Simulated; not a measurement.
# Na3B20: one candidate structure, part 2 of 3

Aim: relax Na3B20 from this start, structure listed in a database for this formula (Cmmm, No. 65), and see where it ends.

DFT PBE, scalar-relativistic, plane waves, PAW. The steps go on from the part before.

**3. The relaxation**

input.yaml, as its differences from that of step 2:

```diff
@@ -32,3 +32,3 @@
 kpoints:
-  mp_grid: { grid: [4, 4, 4] }
+  mp_grid: { grid: [8, 8, 10] }
 hamiltonian:
@@ -37,3 +37,2 @@
   occupations: { method: gaussian, width: 0.1 }
-  lower_state_search: "off"
 output:
@@ -42 +41,6 @@
   eigenvalues: true
+relax:
+  adjacent_minimum: "off"
+  f_tol: 0.01
+  max_steps: 80
+  cell: { stress_tol: 0.05 }
```

Run with:

```bash
> dft run input.yaml --threads 4 --pin off --max-ram 10240MiB --backend cpu --events-out ev --progress --plain --runs-dir out
```

The log of the run:

```text
Warning: RAYON_NUM_THREADS=4 ignored (pool sized by the plan → 4); use --threads N
Engine: dft, x86_64-unknown-linux-gnu
Pseudopotentials: kind: paw
Pseudopotential: Na, paw, valence charge 9, recommended cutoff 420 eV (normal), Na.paw
Pseudopotential: B, paw, valence charge 3, recommended cutoff 420 eV (normal), B.paw
Functional definition: PBE
  parameter kappa = 0.804
  parameter beta = 0.06672455060314922
  exchange = pbe_x(kappa = kappa, mu = beta*pi^2/3)
  correlation = pbe_c(beta = beta)
Crystal: 23 atoms, lattice volume = 218.145 Å³
Basis set: ecut = 420 eV, 4259 PW (Γ), exchange–correlation on 144×144×60 points (8 copies of the dense FFT grid, shifted against one another)
Bands: 67, of which v1, the nominal top of the filled ones, is band 44 counted from 1 (43 counted from 0)
Symmetry: 8 space group operations
Space group: Cmmm (ITA 65), of the structure as read, at distance tolerance 6.0e-5 Å
k-points: 126 of 640
Non-local potential: Na, projectors of the file, l = 0: 3, l = 1: 2, l = 2: 1
Non-local potential: B, projectors of the file, l = 0: 2, l = 1: 2, l = 2: 1
PAW form: soft (Blöchl's): semilocal exchange-correlation on the pseudo side does not see the compensation charge
PAW one-centre angular grid: Na, 110 points (default); XC on 64 Gauss nodes
PAW one-centre angular grid: B, 110 points (default); XC on 64 Gauss nodes
Initial density: superposition of atomic densities (neutral atoms: chi_scale 0, normalization atom), corrected by the library's trained network
Initial wavefunctions: pseudopotential atomic-orbital guess
Functional: x = pbe(κ = 0.804, μ = 0.2195149727645171), c = pbe(β = 0.06672455060314922)
SCF iter   1: F=—  HF=-7579.107374 eV  |F-HF|=—  |Δ(HF+E_count)|=         —  Δρ=7.67e-3  dr2=1.19e0  ethr=1.77e-3  ⟨swp⟩=6.6  Hψ=39455  notcnv=0  defer=719
preconditioner: auto → Kerker (q_TF=auto, 2.341 Å⁻¹)  [metal: Δε(μ)=0.003 eV  Ē_g=11.657 eV  σ=0.100 eV  W_gap=0.01  n_scr=50 (ndim 8)  ℏωp=20.0 eV  f_vac=0.001  D(μ)=2.13/eV (n_scr^D=6)]
SCF iter   2: F=—  HF=-7579.006241 eV  |F-HF|=—  |Δ(HF+E_count)|=   1.01e-1  Δρ=4.81e-3  dr2=6.07e-1  ethr=1.37e-3  ⟨swp⟩=1.0  Hψ=9829  notcnv=0  defer=848
SCF iter   3: F=—  HF=-7578.912735 eV  |F-HF|=—  |Δ(HF+E_count)|=   9.35e-2  Δρ=1.89e-3  dr2=5.47e-2  ethr=6.98e-4  ⟨swp⟩=2.0  Hψ=8382  notcnv=0  defer=929
SCF iter   4: F=—  HF=-7578.902903 eV  |F-HF|=—  |Δ(HF+E_count)|=   9.83e-3  Δρ=1.04e-3  dr2=9.42e-3  ethr=6.28e-5  ⟨swp⟩=1.1  Hψ=9890  notcnv=0  defer=2143
SCF iter   5: F=—  HF=-7578.901031 eV  |F-HF|=—  |Δ(HF+E_count)|=   1.87e-3  Δρ=4.98e-4  dr2=1.75e-3  ethr=1.08e-5  ⟨swp⟩=2.1  Hψ=11126  notcnv=0  defer=2171
SCF iter   6: F=—  HF=-7578.900803 eV  |F-HF|=—  |Δ(HF+E_count)|=   2.28e-4  Δρ=2.04e-4  dr2=2.50e-4  ethr=2.01e-6  ⟨swp⟩=2.0  Hψ=11065  notcnv=0  defer=2171
SCF iter   7: F=—  HF=-7578.900802 eV  |F-HF|=—  |Δ(HF+E_count)|=   6.77e-7  Δρ=6.97e-5  dr2=2.75e-5  ethr=2.87e-7  ⟨swp⟩=2.0  Hψ=9304  notcnv=0  defer=2171
SCF iter   8: F=—  HF=-7578.900782 eV  |F-HF|=—  |Δ(HF+E_count)|=   2.00e-5  Δρ=2.00e-5  dr2=2.16e-6  ethr=3.16e-8  ⟨swp⟩=2.0  Hψ=10593  notcnv=0  defer=2171
SCF iter   9: F=—  HF=-7578.900782 eV  |F-HF|=—  |Δ(HF+E_count)|=   2.57e-7  Δρ=6.54e-6  dr2=1.90e-7  ethr=2.48e-9  ⟨swp⟩=2.0  Hψ=9262  notcnv=0  defer=2171
SCF iter  10: F=-7578.900782 eV  HF=-7578.900782 eV  |F-HF|=1.75e-9  |Δ(HF+E_count)|=   1.01e-7  Δρ=2.79e-6  dr2=2.39e-8  ethr=1.15e-10  ⟨swp⟩=13.3  Hψ=49535  notcnv=0
SCF 1 converged in 10 iterations: F = -7578.900782 eV  dr2 = 2.39e-8
relax step   1: F+E_penalty+E_count = -7578.90078234 eV  Δ(F+E_penalty+E_count) = +0.000e0 eV  max|allowed force component| = 8.012e-2 eV/Å  Δτ_max = 0.0000 Å  P = +1.554 GPa  Ω = 218.145 Å³  (10 SCF iters, dr2 threshold 1.00e-7 eV, accepted)
Crystal: 23 atoms, lattice volume = 219.451 Å³
Basis set: ecut = 420 eV, 4315 PW (Γ), exchange–correlation on 144×144×60 points (8 copies of the dense FFT grid, shifted against one another)
Initial density: handed on by an earlier stage of this run
Initial wavefunctions: those handed on with the density
iter 1 solved again at ethr=4.48e-6 eV; its pass at ethr=3.10e-3 eV (dr2=3.89e-3 eV) is discarded
SCF iter   1: F=—  HF=-7578.909129 eV  |F-HF|=—  |Δ(HF+E_count)|=         —  Δρ=8.98e-4  dr2=3.88e-3  ethr=4.48e-6  ⟨swp⟩=2.0  Hψ=25196  notcnv=0
preconditioner: auto → Kerker (q_TF=auto, 2.338 Å⁻¹)  [metal: Δε(μ)=0.006 eV  Ē_g=11.588 eV  σ=0.100 eV  W_gap=0.03  n_scr=50 (ndim 8)  ℏωp=19.9 eV  f_vac=0.001  D(μ)=2.05/eV (n_scr^D=6)]
SCF iter   2: F=—  HF=-7578.908440 eV  |F-HF|=—  |Δ(HF+E_count)|=   6.88e-4  Δρ=5.43e-4  dr2=1.71e-3  ethr=4.46e-6  ⟨swp⟩=1.0  Hψ=8442  notcnv=0
SCF iter   3: F=—  HF=-7578.907908 eV  |F-HF|=—  |Δ(HF+E_count)|=   5.33e-4  Δρ=1.33e-4  dr2=1.01e-4  ethr=1.97e-6  ⟨swp⟩=2.7  Hψ=11962  notcnv=0
SCF iter   4: F=—  HF=-7578.907904 eV  |F-HF|=—  |Δ(HF+E_count)|=   3.26e-6  Δρ=6.36e-5  dr2=1.47e-5  ethr=1.17e-7  ⟨swp⟩=2.6  Hψ=14294  notcnv=0
SCF iter   5: F=—  HF=-7578.907905 eV  |F-HF|=—  |Δ(HF+E_count)|=   1.49e-7  Δρ=2.33e-5  dr2=2.95e-6  ethr=2.64e-9  ⟨swp⟩=8.9  Hψ=42401  notcnv=0
SCF iter   6: F=-7578.907905 eV  HF=-7578.907906 eV  |F-HF|=3.67e-7  |Δ(HF+E_count)|=   1.11e-6  Δρ=7.61e-6  dr2=7.31e-7  ethr=2.64e-9  ⟨swp⟩=4.7  Hψ=28197  notcnv=0
SCF 2 converged in 6 iterations: F = -7578.907905 eV  dr2 = 7.31e-7
relax step   2: F+E_penalty+E_count = -7578.90790535 eV  Δ(F+E_penalty+E_count) = -7.123e-3 eV  max|allowed force component| = 5.173e-2 eV/Å  Δτ_max = 0.0040 Å  P = +0.652 GPa  Ω = 219.451 Å³  energy of the carried Pulay correction = -2.040e-3 eV  (6 SCF iters, dr2 threshold 2.30e-6 eV, accepted)
Crystal: 23 atoms, lattice volume = 220.333 Å³
Basis set: ecut = 420 eV, 4335 PW (Γ), exchange–correlation on 144×144×60 points (8 copies of the dense FFT grid, shifted against one another)
iter 1 solved again at ethr=2.02e-6 eV; its pass at ethr=3.10e-3 eV (dr2=1.76e-3 eV) is discarded
SCF iter   1: F=—  HF=-7578.909083 eV  |F-HF|=—  |Δ(HF+E_count)|=         —  Δρ=5.80e-4  dr2=1.78e-3  ethr=2.02e-6  ⟨swp⟩=1.0  Hψ=23937  notcnv=0
preconditioner: auto → Kerker (q_TF=auto, 2.337 Å⁻¹)  [metal: Δε(μ)=0.006 eV  Ē_g=11.561 eV  σ=0.100 eV  W_gap=0.04  n_scr=50 (ndim 8)  ℏωp=19.9 eV  f_vac=0.001  D(μ)=2.04/eV (n_scr^D=6)]
SCF iter   2: F=—  HF=-7578.908734 eV  |F-HF|=—  |Δ(HF+E_count)|=   3.49e-4  Δρ=3.51e-4  dr2=7.55e-4  ethr=2.02e-6  ⟨swp⟩=1.0  Hψ=8442  notcnv=0
SCF iter   3: F=—  HF=-7578.908470 eV  |F-HF|=—  |Δ(HF+E_count)|=   2.64e-4  Δρ=8.79e-5  dr2=4.10e-5  ethr=8.68e-7  ⟨swp⟩=2.0  Hψ=10991  notcnv=0
SCF iter   4: F=—  HF=-7578.908470 eV  |F-HF|=—  |Δ(HF+E_count)|=   5.60e-7  Δρ=4.17e-5  dr2=5.99e-6  ethr=4.71e-8  ⟨swp⟩=2.6  Hψ=14306  notcnv=0
SCF iter   5: F=-7578.908469 eV  HF=-7578.908469 eV  |F-HF|=5.97e-8  |Δ(HF+E_count)|=   1.68e-7  Δρ=1.55e-5  dr2=1.16e-6  ethr=1.62e-9  ⟨swp⟩=8.4  Hψ=41056  notcnv=0
SCF 3 converged in 5 iterations: F = -7578.908469 eV  dr2 = 1.16e-6
relax step   3: F+E_penalty+E_count = -7578.90846931 eV  Δ(F+E_penalty+E_count) = -5.640e-4 eV  max|allowed force component| = 1.452e-2 eV/Å  Δτ_max = 0.0013 Å  P = +0.029 GPa  Ω = 220.333 Å³  energy of the carried Pulay correction = -3.410e-3 eV  (5 SCF iters, dr2 threshold 1.41e-6 eV, accepted)
Crystal: 23 atoms, lattice volume = 220.359 Å³
iter 1 solved again at ethr=3.35e-8 eV; its pass at ethr=3.10e-3 eV (dr2=2.92e-5 eV) is discarded
SCF iter   1: F=—  HF=-7578.908478 eV  |F-HF|=—  |Δ(HF+E_count)|=         —  Δρ=7.56e-5  dr2=2.99e-5  ethr=3.35e-8  ⟨swp⟩=1.7  Hψ=24121  notcnv=0
preconditioner: auto → Kerker (q_TF=auto, 2.337 Å⁻¹)  [metal: Δε(μ)=0.006 eV  Ē_g=11.565 eV  σ=0.100 eV  W_gap=0.04  n_scr=50 (ndim 8)  ℏωp=19.9 eV  f_vac=0.001  D(μ)=2.04/eV (n_scr^D=6)]
SCF iter   2: F=—  HF=-7578.908453 eV  |F-HF|=—  |Δ(HF+E_count)|=   2.57e-5  Δρ=4.23e-5  dr2=1.21e-5  ethr=3.35e-8  ⟨swp⟩=1.0  Hψ=8442  notcnv=0
SCF iter   3: F=—  HF=-7578.908459 eV  |F-HF|=—  |Δ(HF+E_count)|=   6.19e-6  Δρ=1.02e-5  dr2=1.40e-6  ethr=1.39e-8  ⟨swp⟩=2.5  Hψ=11349  notcnv=0
SCF iter   4: F=—  HF=-7578.908459 eV  |F-HF|=—  |Δ(HF+E_count)|=   1.21e-7  Δρ=5.84e-6  dr2=3.63e-7  ethr=1.61e-9  ⟨swp⟩=1.0  Hψ=8442  notcnv=0
SCF iter   5: F=—  HF=-7578.908459 eV  |F-HF|=—  |Δ(HF+E_count)|=   3.72e-8  Δρ=2.19e-6  dr2=4.43e-8  ethr=4.18e-10  ⟨swp⟩=2.7  Hψ=13825  notcnv=0
SCF iter   6: F=-7578.908459 eV  HF=-7578.908459 eV  |F-HF|=7.49e-9  |Δ(HF+E_count)|=   4.00e-9  Δρ=1.04e-6  dr2=1.17e-8  ethr=1.52e-11  ⟨swp⟩=5.4  Hψ=26350  notcnv=0
SCF 4 converged in 6 iterations: F = -7578.908459 eV  dr2 = 1.17e-8
relax step   4: F+E_penalty+E_count = -7578.90845875 eV  Δ(F+E_penalty+E_count) = +1.056e-5 eV  max|allowed force component| = 4.973e-3 eV/Å  Δτ_max = 0.0005 Å  P = -0.001 GPa  Ω = 220.359 Å³  energy of the carried Pulay correction = -3.451e-3 eV  (6 SCF iters, dr2 threshold 1.32e-8 eV, accepted)
Initial wavefunctions: pseudopotential atomic-orbital guess (no wavefunctions were taken with the density)
iter 1 solved again at ethr=1.75e-7 eV; its pass at ethr=3.10e-3 eV (dr2=1.52e-4 eV) is discarded
SCF iter   1: F=—  HF=-7578.911397 eV  |F-HF|=—  |Δ(HF+E_count)|=         —  Δρ=1.37e-4  dr2=1.03e-6  ethr=1.75e-7  ⟨swp⟩=4.2  Hψ=64367  notcnv=0  defer=1
preconditioner: auto → Kerker (q_TF=auto, 2.337 Å⁻¹)  [metal: Δε(μ)=0.006 eV  Ē_g=11.565 eV  σ=0.100 eV  W_gap=0.03  n_scr=50 (ndim 8)  ℏωp=19.9 eV  f_vac=0.001  D(μ)=2.04/eV (n_scr^D=6)]
SCF iter   2: F=—  HF=-7578.911858 eV  |F-HF|=—  |Δ(HF+E_count)|=   4.61e-4  Δρ=6.95e-5  dr2=2.69e-7  ethr=1.18e-9  ⟨swp⟩=2.0  Hψ=14127  notcnv=0  defer=2
SCF iter   3: F=—  HF=-7578.912017 eV  |F-HF|=—  |Δ(HF+E_count)|=   1.59e-4  Δρ=2.21e-6  dr2=6.61e-9  ethr=3.09e-10  ⟨swp⟩=2.0  Hψ=13208  notcnv=0  defer=2
SCF iter   4: F=—  HF=-7578.912017 eV  |F-HF|=—  |Δ(HF+E_count)|=   5.05e-8  Δρ=6.36e-7  dr2=3.33e-9  ethr=7.60e-12  ⟨swp⟩=2.0  Hψ=9371  notcnv=0  defer=2
SCF iter   5: F=—  HF=-7578.912017 eV  |F-HF|=—  |Δ(HF+E_count)|=  5.20e-10  Δρ=2.73e-7  dr2=1.41e-9  ethr=3.83e-12  ⟨swp⟩=1.1  Hψ=8612  notcnv=0  defer=2
SCF iter   6: F=-7578.912017 eV  HF=-7578.912017 eV  |F-HF|=6.28e-11  |Δ(HF+E_count)|=  3.21e-10  Δρ=2.07e-7  dr2=1.83e-10  ethr=1.00e-12  ⟨swp⟩=6.8  Hψ=35048  notcnv=0
SCF 5 converged in 6 iterations: F = -7578.912017 eV  dr2 = 1.83e-10
relax step   5: F+E_penalty+E_count = -7578.91201661 eV  Δ(F+E_penalty+E_count) = -3.558e-3 eV  max|allowed force component| = 4.987e-3 eV/Å  Δτ_max = 0.0000 Å  P = +0.016 GPa  Ω = 220.359 Å³  stress off target by 2.22e-2 GPa  SCF on the basis re-selected at this cell (its energy is not comparable with the rows above)  (6 SCF iters)
basis re-selected at this cell: Δ(F+E_penalty+E_count) = -3.558e-3 eV, ΔP = +0.017 GPa vs the last step (what re-selecting the basis moved, of the pressure what is left beyond the Pulay correction that the steps carried, after the strain that the cell walked since its last selection, with what the two solves' SCF thresholds leave and, on support functions, any second-order correction that the steps lacked; it is no measure of the basis error at this ecutwfc). This SCF's stress stands 2.22e-2 GPa from its target on what of the cell is left free (relax.cell.stress_tol is 5.00e-2 GPa) and its largest allowed force component is 4.99e-3 eV/Å (relax.f_tol is 1.00e-2 eV/Å): within both
SCF converged after 6 iterations
Free energy (F): -7578.912017 eV
Harris-Foulkes:  -7578.912017 eV  (|F-HF|=6.28e-11)
Internal energy: -7578.901826 eV  (E = F + TS)
E sigma→0 (E₀):  -7578.906921 eV
Entropy (-TS):   -0.010191 eV (-0.443 meV/atom)
Fermi energy:    6.252081 eV
--- Per-component energies (eV) ---
  E_band       = -527.579416
  E_kinetic    = 1349.149905
  E_local      = -4530.608930  (includes V_loc(G=0)·N_el)
  E_nonlocal   = 576.955761
  E_hartree    = 1583.405771
  E_xc         = -762.866147
  E_vxc        = -916.781699  (∫ρ·V_xc dr)
  E_paw        = -2361.893635  (= ΣΔE_a)
  E_vpaw       = -173.105758  (= ΣTr[D̂ρ^β])
  E_aug_tail   = -0.000131  (compensation charges beyond the density's cutoff)
  E_ewald      = -3433.044419
  E_smearing   = -0.010191  (= −TS)
  E_closure    = 0.000000  (closes the sum)
  Σ components = -7578.912017   (vs F -7578.912017, Δ=0.00e0)
--- Forces (eV/Å), atoms counted from 1 ---
  atom   1  Na     0.00000000    -0.00056937     0.00000000
  atom   2  Na    -0.00000000     0.00056937     0.00000000
  atom   3  Na    -0.00000000    -0.00000000     0.00000000
  atom   4  B     -0.00000000     0.00498734     0.00000000
  atom   5  B      0.00000000    -0.00498734     0.00000000
  atom   6  B      0.00095698     0.00456143    -0.00000000
  atom   7  B      0.00000000     0.00043838    -0.00176805
  atom   8  B      0.00000000    -0.00043838    -0.00176805
  atom   9  B     -0.00000000    -0.00043838     0.00176805
  atom  10  B     -0.00000000     0.00043838     0.00176805
  atom  11  B      0.00000000     0.00000000    -0.00124096
  atom  12  B     -0.00000000    -0.00000000     0.00124096
  atom  13  B      0.00162587    -0.00027393     0.00000000
  atom  14  B     -0.00162587     0.00027393    -0.00000000
  atom  15  B      0.00162587     0.00027393     0.00000000
  atom  16  B     -0.00162587    -0.00027393    -0.00000000
  atom  17  B     -0.00059734     0.00065122    -0.00000000
  atom  18  B      0.00059734    -0.00065122     0.00000000
  atom  19  B     -0.00059734    -0.00065122    -0.00000000
  atom  20  B      0.00059734     0.00065122     0.00000000
  atom  21  B     -0.00095698     0.00456143     0.00000000
  atom  22  B      0.00095698    -0.00456143    -0.00000000
  atom  23  B     -0.00095698    -0.00456143     0.00000000
  max |Σ_I F_I| component: 1.73e-18 eV/Å
--- Stress (GPa, compression-positive) ---
        0.018556       0.000000       0.000000
        0.000000       0.022196       0.000000
        0.000000       0.000000       0.008235
  P = ⅓ Tr σ = 0.0163 GPa (0.163 kbar)
--- Band table (eV; the first three rows and the last of 126) ---
  k-point 0: bands = ["-45.0912", "-45.0912", "-45.0489", "-17.0285", "-17.0282", "-17.0266", "-17.0255", "-17.0040", "-17.0038", "-16.9936", "-16.9520", "-16.9517", "-8.6687", "-7.6132", "-6.8980", "-4.6173", "-4.2157", "-2.9496", "-1.9077", "-0.5941", "-0.4154", "-0.3746", "-0.3511", "-0.2811", "0.4169", "1.0937", "1.1642", "1.2581", "1.4313", "1.5720", "1.9684", "2.9030", "3.1286", "3.3235", "3.7175", "4.1478", "4.2148", "4.6749", "4.8543", "4.8769", "5.5911", "6.2563", "6.3170", "6.3813", "8.6592", "8.6946", "9.1778", "9.5235", "9.9656", "10.1348", "10.3162", "10.7024", "10.9335", "12.0333", "12.1853", "12.6135", "12.8189", "13.0359", "13.0619", "13.8293", "14.0262", "14.0700", "14.2906", "14.3222", "14.3313", "14.6997", "14.9310"]
  k-point 1: bands = ["-45.0912", "-45.0912", "-45.0489", "-17.0283", "-17.0280", "-17.0264", "-17.0254", "-17.0052", "-17.0049", "-16.9935", "-16.9527", "-16.9516", "-8.6444", "-7.5903", "-6.8726", "-4.5990", "-4.1937", "-2.9186", "-1.8745", "-0.8262", "-0.5623", "-0.3958", "-0.3114", "-0.2977", "0.2656", "0.4457", "0.4512", "1.7817", "1.9049", "2.3388", "2.4052", "2.9084", "3.1126", "3.3892", "3.5528", "4.0444", "4.1411", "4.5252", "4.6800", "4.7922", "5.6274", "5.9763", "6.0301", "6.4336", "8.8013", "8.9566", "8.9910", "9.3601", "10.3611", "10.4412", "10.6841", "10.9089", "11.2634", "11.4058", "12.3081", "12.5758", "13.0065", "13.0944", "13.2690", "13.5987", "13.6158", "14.2452", "14.4379", "14.4545", "14.6001", "14.7761", "15.1860"]
  k-point 2: bands = ["-45.0912", "-45.0912", "-45.0489", "-17.0279", "-17.0276", "-17.0259", "-17.0250", "-17.0082", "-17.0078", "-16.9932", "-16.9548", "-16.9513", "-8.5787", "-7.5284", "-6.8033", "-4.5502", "-4.1343", "-2.8339", "-1.7831", "-1.5664", "-0.5852", "-0.4941", "-0.4550", "-0.3407", "-0.2008", "-0.1044", "0.5193", "1.9498", "2.5290", "2.9049", "2.9225", "3.0166", "3.2590", "3.3458", "3.6515", "4.0326", "4.0341", "4.1223", "4.4052", "4.7986", "5.3752", "5.4731", "5.6943", "6.4713", "8.4743", "8.8368", "9.2039", "9.6848", "10.7306", "11.0796", "11.3332", "11.5418", "11.5841", "11.9995", "12.2637", "12.4075", "12.8836", "13.0079", "13.2186", "13.2580", "14.0738", "14.2085", "14.3363", "14.8270", "14.8297", "14.9846", "15.0546"]
  k-point 125: bands = ["-45.0911", "-45.0911", "-45.0488", "-17.0270", "-17.0262", "-17.0244", "-17.0239", "-17.0158", "-17.0158", "-16.9926", "-16.9601", "-16.9505", "-8.3838", "-7.3771", "-6.5667", "-4.4159", "-3.9998", "-2.7111", "-2.3908", "-2.0405", "-1.3819", "-1.3254", "-1.0352", "-0.7804", "0.3468", "0.8327", "1.6635", "1.8727", "1.9156", "2.0430", "2.4845", "2.8097", "3.2415", "3.2418", "3.6317", "3.6945", "3.7065", "4.3427", "4.9634", "5.2808", "5.3490", "5.6636", "6.0539", "7.4279", "7.5217", "9.1796", "9.3976", "9.5952", "10.6171", "10.9577", "11.2574", "12.1795", "12.2660", "12.7358", "13.1480", "13.1974", "13.2764", "13.9070", "13.9405", "14.0594", "14.1128", "14.2883", "14.7651", "15.0641", "15.3233", "15.3699", "15.7772"]
--- Relaxed structure (4 steps of the walk, 4 accepted, 1 SCFs on fresh bases) ---
  F+E_penalty+E_count = -7578.91201661 eV   max|allowed force component| = 4.987e-3 eV/Å   (the final SCF, on the basis selected at the relaxed cell)
  cell:  # Å, volume = 220.3594 Å³
    - [2.8494220243078616, -9.33812983932793, -1.2076105878067102e-18]
    - [2.8494220243078616, 9.33812983932793, -1.2076105878067102e-18]
    - [-1.7559899483485935e-18, 0.0, 4.1408066720957795]
  atoms:
    - { symbol: Na, position: [0.36380743580299174, 0.6361925641970083, 1.8713788111896673e-21] }
    - { symbol: Na, position: [0.6361925641970083, 0.36380743580299174, 1.8713788111894266e-21] }
    - { symbol: Na, position: [-2.6322551073286706e-17, -2.6320147379619998e-17, 1.8713788111895477e-21] }
    - { symbol: B, position: [0.7440135594122885, 0.25598644058771153, 0.5] }
    - { symbol: B, position: [0.25598644058771153, 0.7440135594122885, 0.5] }
    - { symbol: B, position: [0.43122109153842825, 0.026440053617945075, 0.5] }
    - { symbol: B, position: [0.17409951569920473, 0.8259004843007953, 0.20803598881727514] }
    - { symbol: B, position: [0.8259004843007953, 0.17409951569920473, 0.20803598881727514] }
    - { symbol: B, position: [0.8259004843007953, 0.17409951569920473, 0.7919640111827249] }
    - { symbol: B, position: [0.17409951569920473, 0.8259004843007953, 0.7919640111827249] }
    - { symbol: B, position: [0.5, 0.5, 0.20107080726388088] }
    - { symbol: B, position: [0.5, 0.5, 0.7989291927361192] }
    - { symbol: B, position: [0.7027867422825824, 0.6088777764613682, 0.5] }
    - { symbol: B, position: [0.29721325771741747, 0.3911222235386317, 0.5] }
    - { symbol: B, position: [0.6088777764613682, 0.7027867422825824, 0.5] }
    - { symbol: B, position: [0.3911222235386317, 0.29721325771741747, 0.5] }
    - { symbol: B, position: [0.9655863247180905, 0.7348791859025083, 0.5] }
    - { symbol: B, position: [0.0344136752819094, 0.2651208140974915, 0.5] }
    - { symbol: B, position: [0.7348791859025083, 0.9655863247180905, 0.5] }
    - { symbol: B, position: [0.2651208140974915, 0.0344136752819094, 0.5] }
    - { symbol: B, position: [0.973559946382055, 0.5687789084615715, 0.5] }
    - { symbol: B, position: [0.026440053617945075, 0.43122109153842825, 0.5] }
    - { symbol: B, position: [0.5687789084615715, 0.973559946382055, 0.5] }
```

Wall time 85 s (4 threads of Intel Xeon 6975P-C (Granite Rapids), shared host); peak memory 1.7 GiB.

The steps of the relaxation:

```
step  E - E(step 1) (eV/cell)  largest force component (eV/Å)  pressure (GPa)  volume (Å³)
   1                   0.0000                          0.0801            1.55       218.15
   2                  -0.0071                          0.0517            0.65       219.45
   3                  -0.0077                          0.0145            0.03       220.33
   4                  -0.0077                          0.0050            0.00       220.36
   5                  -0.0112                          0.0050            0.02       220.36
```

Step 1 is the start. Step 5 repeats the geometry before it on a plane-wave basis chosen anew for that cell, so its energy need not be comparable with the rows above.

|  | before | after | change |
| --- | --- | --- | --- |
| a (Å) | 9.738 | 9.763 | +0.3 % |
| b (Å) | 9.738 | 9.763 | +0.3 % |
| c (Å) | 4.126 | 4.141 | +0.4 % |
| γ (°) | 146.12 | 146.06 | 0.0 % |
| volume (Å³/atom) | 9.48 | 9.58 | +1.0 % |
| shortest distance (Å) | 1.638 | 1.644 | +0.4 % |
| space group (0.01 Å) | Cmmm | Cmmm | same |

The run keeps the 8 symmetry operations of the start, so it could not have lowered the symmetry.

(Part 2 of 3 ends here.)
